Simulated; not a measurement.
# ZnCdO2 under changes of volume

One of the cells (14.672 Å³/atom); the others are scaled copies at fixed shape and fractional positions:

```xyz
4
Lattice="3.4464 0.0000 0.0000 -1.7232 2.9847 0.0000 0.0000 0.0000 5.7053" Properties=species:S:1:pos:R:3 pbc="T T T"
Cd    1.7232    0.9949    2.7981
Zn    0.0000    0.0000    5.6878
O     0.0000    0.0000    3.7120
O     1.7232    0.9949    0.5591
```

The cell comes from a database or a generator and needn't be the stable form of this composition.

* Program: an electronic-structure code
* Functional: LDA
* Potentials or basis: built-in PAW
* Cutoff: 420 eV (not typed: the program's choice for these potentials)
* k mesh: 9 × 9 × 5
* Occupations: fermi-dirac, width 0.05 eV
* Spin: no spin polarisation

```csv
volume (Å³/atom),energy over the lowest point (meV/atom),pressure (GPa),largest force (eV/Å)
13.792,0.00,-4.6,0.053
14.085,10.56,-6.9,0.095
14.378,?,?,?
14.672,43.22,-10.8,0.196
14.965,64.49,-12.4,0.241
15.259,88.44,-13.8,0.281
15.552,114.89,-15.0,0.319
```

What does the run at 14.378 Å³/atom give?

Energy over the lowest point 25.11 meV/atom; pressure -9.0 GPa; largest force 0.148 eV/Å.

Worked out: A Birch-Murnaghan fit of order 3 (a polynomial in V^(-2/3)) to the other rows has no minimum within the range. It gives 25.10 meV/atom at 14.378 Å³/atom, against the run's 25.11, and -dE/dV = -9.0 GPa, against -9.0.

Energies are extrapolated to zero smearing.

Caveats: the PAW data sets come from PBE, with cores solved anew for the run's functional, which leaves a small shift of forces and pressure.

Timing: 7 timed runs behind this (LDA single point; inputs of 4 atoms) needed 4.3 to 6.3 s of wall time each (median 4.9 s), on 2 threads of Arm Neoverse V1. Launch command: `dft run input.yaml --threads 2 --pin off --max-ram 5632MiB --backend cpu --events-out ev --progress --plain --runs-dir out`. The hosts were shared, and the program was a development build.
